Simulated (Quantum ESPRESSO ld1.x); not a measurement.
**Ar in [Ar]: an all-electron calculation**

Aim: the levels, the sizes of the orbitals and the parts of the energy of neutral argon.

The numbers are computed with Quantum ESPRESSO ld1.x 7.5 (scalar-relativistic Kohn-Sham, Slater X-alpha with alpha = 1, spin-unpolarised, spherical densities, point nucleus), except any that are marked as measured or tabulated.

## 1. What is computed

```
element       : argon (Z = 18)
charge        : 0
electrons     : 18
configuration : [Ar]
```

Outer shells as boxes (Hund's rule):

Ar
```
[Ne] core
3s [↑↓]
3p [↑↓][↑↓][↑↓]
```

## 2. The calculation

File ld1.in:

```fortran
 &input
    zed=18.0,
    iswitch=1,
    rel=1,
    dft='SL1-NOC',
    config='[Ar]',
    verbosity='high',
    prefix='ld1',
    max_out_wfc=37,
    file_charge='ld1.rho',
 /
```

What does the calculation give?

**Answer**, as computed:

| quantity | value |
| --- | --- |
| total energy | -540.496 hartree |
| exchange-correlation share of it | 7.92 % |
| −T/E | 1.0064 |
| highest occupied level | 3p, -13.697 eV |
| most extended occupied level | 3p, <r> = 1.56 bohr |
| radius at density 0.001 e/bohr³ | 3.55 bohr |
| maxima of the radial density | 3 |
| ionisation energy, NIST | 15.760 (exp.) eV |

The radial density shows 3 maxima for 3 occupied principal shells. −T/E is 1.006: with relativity the kinetic term as defined here no longer equals −E. Minus the highest eigenvalue, 13.697 eV, is 87 % of the tabulated ionisation energy (15.760 eV); the potential of a semilocal functional falls off too fast, so its top eigenvalue is too shallow. 

**Sources of the measured values.**

From NIST: ionisation energy of Ar 15.7596 eV.

Cost: the calculation behind this needed 1.4 s on one thread (processor not recorded).
